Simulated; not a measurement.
# Lu2C, space group R-3m: a charge-density difference against the sublattices

Computed with an electronic-structure code, Python API.

Typed at the interpreter:
```pycon
>>> import warnings
>>> import dft
>>> import numpy as np
>>> vectors0 = np.array([
...     [1.7473, 1.0088, 5.8377],
...     [-1.7473, 1.0088, 5.8377],
...     [0.0, -2.0176, 5.8377],
... ])
>>> sites = [
...     ("Lu", (0.2408, 0.2408, 0.2408)),
...     ("Lu", (0.7592, 0.7592, 0.7592)),
...     ("C", (0.5, 0.5, 0.5)),
... ]
>>> def build(cell):
...     crystal = dft.Crystal(lattice=dft.Lattice.of(cell))
...     for symbol, position in sites:
...         crystal = crystal.atom(symbol, position)
...     return crystal
...
>>> warnings.simplefilter("ignore", dft.DeckWarning)
>>> def solve(crystal):
...     return (
...         crystal.calculation()
...         .occupations("Fermi-Dirac")
...         .functional("pbesol")
...         .basis(460, grid_basis="typed")
...         .kpoints(8, 8, 8)
...         .density()
...         .run(threads=1)
...     )
...
>>> whole = solve(build(vectors0))

>>> difference = whole.density().channels[0].density_e_per_ang3.copy()
>>> binding = whole.report["free_energy_ev"]
>>> for element in ["Lu", "C"]:
...     part = dft.Crystal(lattice=dft.Lattice.of(vectors0))
...     for symbol, position in sites:
...         if symbol == element:
...             part = part.atom(symbol, position)
...     alone = solve(part)
...     difference -= alone.density().channels[0].density_e_per_ang3
...     binding -= alone.report["free_energy_ev"]
...     print(f"{element} sublattice: {alone.report['n_electrons']:g} electrons, {alone.report['n_iterations']} iterations")
...
Lu sublattice: 50 electrons, 8 iterations
C sublattice: 4 electrons, 6 iterations
>>> voxel = abs(np.linalg.det(vectors0)) / difference.size
>>> print(f"energy of the crystal less its unpolarised sublattices: {binding / len(sites):.4f} eV/atom")
energy of the crystal less its unpolarised sublattices: -3.2425 eV/atom
>>> print(f"net charge of the difference {difference.sum() * voxel:.5f} e, charge moved {0.5 * np.abs(difference).sum() * voxel:.3f} e")
net charge of the difference -0.00000 e, charge moved 0.778 e
>>> print(f"extremes {difference.min():.4f} and {difference.max():.4f} e/A^3")
extremes -0.0947 and 0.2214 e/A^3
>>> for (symbol, position) in sites:
...     index = tuple(int(round(p * n)) % n for p, n in zip(position, difference.shape))
...     print(f"  change of the pseudo-density at the grid point nearest {symbol}: {difference[index]:+.4f} e/A^3")
...
  change of the pseudo-density at the grid point nearest Lu: -0.0519 e/A^3
  change of the pseudo-density at the grid point nearest Lu: -0.0519 e/A^3
  change of the pseudo-density at the grid point nearest C: +0.1966 e/A^3
```

Caveats:
- Grid values close to the nuclei reflect the PAW or pseudopotential construction, not the all-electron fields.
- The structure comes from a database of computed cells and needn't be a stable or known phase.
- Charge moved counts every rearrangement, bonding and polarisation too, and is no transfer between atoms; the bare sublattices are artificial references. Values near the nuclei depend on the potentials.
- It ran for 17 s on 1 thread of Arm Neoverse V1 (shared host), peak memory 0.49 GiB.

(Lines on the test bed's own set-up are left out of the output.)
